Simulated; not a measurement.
HoMnIn, 3 atoms in the cell. It takes space group P-6m2 (No. 187, hexagonal). Conventional cell: a = 4.767 Å, b = 4.767 Å, c = 3.514 Å, α = 90.00°, β = 90.00°, γ = 120.00°. Around Ho (site symmetry -6m2) lie 6 In at 3.27 Å and 6 Mn at 3.27 Å and 2 Ho at 3.51 Å. In (site symmetry -6m2) is surrounded by 3 Mn at 2.75 Å. Mn (site symmetry -6m2) is surrounded by 3 In at 2.75 Å. The cell comes from a database or a generator and needn't be the stable form of this composition.

| Item | Value |
| --- | --- |
| Program | unnamed code |
| Task | single point |
| Functional | PBE |
| Potentials or basis | built-in PAW |
| Cutoff | 420 eV (not typed: the program's choice for these potentials) |
| k mesh | 6 × 6 × 6 |
| Occupations | fermi-dirac, width 0.05 eV |
| Spin | collinear spin, ferromagnetic start |
| Starting moments | [3.0, 0.0, 3.0] μB |
| Fixed moment | 6 μB |

Potentials or basis: built-in PAW.

The run is started by

```console
$ dft run input.yaml --threads 2 --pin off --max-ram 5632MiB --backend cpu --events-out ev --progress --plain --runs-dir out
```

Hardware: 2 threads of Intel(R) Xeon(R) Platinum 8259CL CPU @ 2.50GHz (Skylake/Cascade Lake), on a shared host.

Task: How long does it take, and how much memory?

Result: Wall time 18 s on 2 threads of Intel(R) Xeon(R) Platinum 8259CL CPU @ 2.50GHz (Skylake/Cascade Lake), with other jobs on the host, peak memory 0.45 GiB. Counts: scf iterations 33, plane waves 1325, k points 28, bands 33.
